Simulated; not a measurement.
# WC: stress in a strained cell

Aim: deform WC (equal xy, yz and zx engineering shear strains of -2 %) and compute stress, forces and field gradients with LAPW and PAW.

Method: DFT PBEsol, scalar-relativistic.

3 further runs of the same task are left out: 3 that didn't finish.

## 1. The system as given

It takes space group P-6m2 (No. 187, hexagonal). Conventional cell: a = 2.901 Å, b = 2.901 Å, c = 2.829 Å, α = 90.00°, β = 90.00°, γ = 120.00°. W (site symmetry -6m2) has 6 C at 2.19 Å as nearest neighbours. C (site symmetry -6m2) is surrounded by 6 W at 2.19 Å.

As a file:

```xyz
2
Lattice="2.9005 0.0000 0.0000 -1.4503 2.5119 0.0000 0.0000 0.0000 2.8290" Properties=species:S:1:pos:R:3 pbc="T T T"
W     0.0000    0.0000    0.0000
C     1.4503    0.8373    1.4145
```

Atoms are numbered in the order of the input: W1, C2.

## 2. The deformed structure

Space group P-6m2 before, P1 after.

## 3. LAPW, all electrons

Contents of input.yaml:

```yaml
crystal:
  lattice:
    - [2.900501436, -0.0290050144, -0.0290050144]
    - [-1.4753697973, 2.5264104345, -0.0106165721]
    - [-0.02829, -0.02829, 2.829]
  atoms:
    - { symbol: W, position: [0.0, 0.0, 0.0] }
    - { symbol: C, position: [0.6666666667, 0.3333333333, 0.5] }
kpoints:
  mp_grid: { grid: [14, 14, 13] }
  band_path:
    path:
      - [0.0, 0.0, 0.0]
      - [0.0, 0.0, 0.5]
      - [-0.5, 0.5, 0.0]
      - [0.0, 0.0, 0.0]
      - [0.0, -0.5, 0.0]
      - [-0.5, 0.0, 0.5]
      - [0.0, 0.0, 0.0]
      - [-0.5, 0.0, 0.0]
      - [0.0, -0.5, 0.5]
    npoints: 5
scf:
  occupations: { method: fermi_dirac, width: 0.05 }
hamiltonian:
  xc: pbesol
  pseudopotentials: { kind: all_electron, lapw: { basis_error: 0.0005 } }
output:
  forces: true
  stress: true
  eigenvalues: true
```

Started as:

```sh
dft run input.yaml --threads 1 --pin off --max-ram 3072MiB --backend cpu --events-out ev --progress --plain --runs-dir out
```

The program printed, cut to the lines that bear on the results:

```text
LAPW: plane waves up to 9.986 Å⁻¹, error target 5.0e-4 eV per atom; small_component_spin mean_spin; C in spheres of 0.885 Å, 6 of its electrons in bands, Dirac shells []; W in spheres of 1.267 Å, 44 of its electrons in bands, Dirac shells []
[...]
Pseudopotentials: kind: all_electron
Pseudopotential: W, LAPW, valence charge 44, Koelling and Harmon's equation, gaussian nucleus
Pseudopotential: C, LAPW, valence charge 6, Koelling and Harmon's equation, gaussian nucleus
Functional definition: PBEsol
[...]
Crystal: 2 atoms, lattice volume = 20.605 Å³
Basis set: ecut = 379.96227184899 eV, 353 PW (Γ), exchange–correlation at level 2
Bands: 30, of which v1, the nominal top of the filled ones, is band 25 counted from 1 (24 counted from 0)
Symmetry: 1 space group operations
Space group: P1 (ITA 1), of the structure as read, at distance tolerance 2.7e-5 Å
k-points: 1276 of 2548 (time reversal used)
[...]
SCF iter   1: F=—  HF=-440108.543447 eV  |F-HF|=—  |Δ(HF+E_count)|=         —  Δρ=1.26e-1  dr2=3.96e0  ethr=7.93e-3  ⟨swp⟩=2.0  Hψ=232865  notcnv=0
[...]
the basis was enlarged: its passes take 795.8 KiB over the memory plan, 1 of 1 planned eigensolver slots
[...]
SCF iter   8: F=-440107.053541 eV  HF=-440107.053541 eV  |F-HF|=1.86e-9  |Δ(HF+E_count)|=   6.46e-9  Δρ=4.19e-6  dr2=2.16e-9  ethr=2.39e-10  ⟨swp⟩=3.0  Hψ=114706  notcnv=0
[...]
NSCF: frozen V_eff on 41 k-points
SCF converged after 8 iterations
Free energy (F): -440107.053541 eV
[...]
E sigma→0 (E₀):  -440107.052323 eV
Entropy (-TS):   -0.002437 eV (-1.218 meV/atom)
Fermi energy:    25.724265 eV
[...]
--- Forces (eV/Å), atoms counted from 1 ---
  atom   1  W     -0.14129760    -0.00563718    -0.02644230
  atom   2  C      0.14130831     0.00563632     0.02644308
[...]
--- Stress (GPa, compression-positive) ---
       -0.458884       5.096096       6.534351
        5.096096       0.024543       6.528887
        6.534351       6.528887      -0.206598
  P = ⅓ Tr σ = -0.2136 GPa (-2.136 kbar)
--- Band table (eV; the first three rows and the last of 1276) ---
[...]
```

Run time: 9.1 min. Hardware: 1 thread of Arm Neoverse V2, shared host; peak memory 2.6 GiB.

This run gives: pressure -0.21 GPa; no gap; largest force 0.144 eV/Å.

## 4. PAW with frozen cores

Contents of input.yaml:

```yaml
crystal:
  lattice:
    - [2.900501436, -0.0290050144, -0.0290050144]
    - [-1.4753697973, 2.5264104345, -0.0106165721]
    - [-0.02829, -0.02829, 2.829]
  atoms:
    - { symbol: W, position: [0.0, 0.0, 0.0] }
    - { symbol: C, position: [0.6666666667, 0.3333333333, 0.5] }
kpoints:
  mp_grid: { grid: [14, 14, 13] }
scf:
  occupations: { method: fermi_dirac, width: 0.05 }
hamiltonian:
  xc: pbesol
  pseudopotentials: { kind: paw }
output:
  forces: true
  stress: true
  eigenvalues: true
  efg: { contact_densities: true }
```

Started as:

```sh
dft run input.yaml --threads 1 --pin off --max-ram 3072MiB --backend cpu --events-out ev --progress --plain --runs-dir out
```

The program printed, cut to the lines that bear on the results:

```text
W: output.efg is read without spin–orbit coupling, which moves field gradients at and beside such atoms by some per cent and up to a factor of two; PAW files take it under magnetization.noncollinear and magnetization.spin_orbit
[...]
Pseudopotentials: kind: paw
Pseudopotential: W, paw, valence charge 14, recommended cutoff 420 eV (normal)
Pseudopotential: C, paw, valence charge 4, recommended cutoff 420 eV (normal)
[... 1 set-up line as earlier in the session ...]
[...]
Crystal: 2 atoms, lattice volume = 20.605 Å³
Basis set: ecut = 420 eV, 405 PW (Γ), exchange–correlation on 40×40×40 points (8 copies of the dense FFT grid, shifted against one another)
Bands: 13, of which v1, the nominal top of the filled ones, is band 9 counted from 1 (8 counted from 0)
[... 2 set-up lines as earlier in the session ...]
[...]
--- Forces (eV/Å), atoms counted from 1 ---
  atom   1  W     -0.14151226    -0.00565753    -0.02647850
  atom   2  C      0.14147307     0.00565675     0.02647252
[...]
--- Stress (GPa, compression-positive) ---
       -0.511885       5.098757       6.551501
        5.098757      -0.028816       6.546057
        6.551502       6.546058      -0.245135
  P = ⅓ Tr σ = -0.2619 GPa (-2.619 kbar)
--- PAW observables at the nuclei: V_zz in 10²¹ V/m², potentials from the cell's mean, atoms counted from 1 ---
  atom   1  W  V_zz =   -16.225540   η = 0.1504   by run symmetry: allowed
            electrostatic potential = -14818.552920 V   contact ρ = 8810901.019347 e/Å³
  atom   2  C  V_zz =    -0.298843   η = 0.6252   by run symmetry: allowed
            electrostatic potential = -431.796386 V   contact ρ = 861.035103 e/Å³
--- Band table (eV; the first three rows and the last of 1276) ---
  k-point 0: bands = ["-53.2566", "-17.2745", "-17.1875", "-17.1472", "6.1282", "16.2368", "17.0702", "17.3960", "20.7249", "23.7930", "23.8451", "26.2223", "26.4167"]
[...]
```

Run time: 26 s. Hardware: 1 thread of Arm Neoverse V2, shared host; peak memory 0.71 GiB.

This run gives: pressure -0.26 GPa; no gap; largest force 0.144 eV/Å; Vzz W1 -16.23 (η = 0.15), C2 -0.30 (η = 0.63) (10²¹ V/m²).

## 5. Side by side

Stress (GPa, compression positive):

```
method     xx     yy     zz    yz    xz    xy
  LAPW  -0.46   0.02  -0.21  6.53  6.53  5.10
   PAW  -0.51  -0.03  -0.25  6.55  6.55  5.10
```

Forces (eV/Å):

```
atom  LAPW x  LAPW y  LAPW z   PAW x   PAW y   PAW z
  W1  -0.141  -0.006  -0.026  -0.142  -0.006  -0.026
  C2   0.141   0.006   0.026   0.141   0.006   0.026
```

```
method  pressure (GPa)  largest force (eV/Å)  Vzz W1 (10²¹ V/m²)  Vzz C2 (10²¹ V/m²)  SCF cycles, all passes
  LAPW           -0.21                 0.144                   –                   –                       8
   PAW           -0.26                 0.144              -16.23               -0.30                       6
```

## 6. Summary of results

| quantity | value |
| --- | --- |
| pressure | LAPW -0.21, PAW -0.26 GPa |
| largest shear or deviatoric stress (LAPW) | 6.53 GPa |

What this shows: The largest part of the stress beyond the pressure is 6.53 GPa in size; the atoms are carried along and not relaxed. No run of the undeformed cell stands beside it, so the pressure holds what the given cell had before the change. PAW: stress within 0.05 GPa of LAPW, forces within 1 meV/Å. Spin-orbit coupling is left out, though the cell holds W; in elements this heavy it can shift bands and gaps by tenths of an eV.
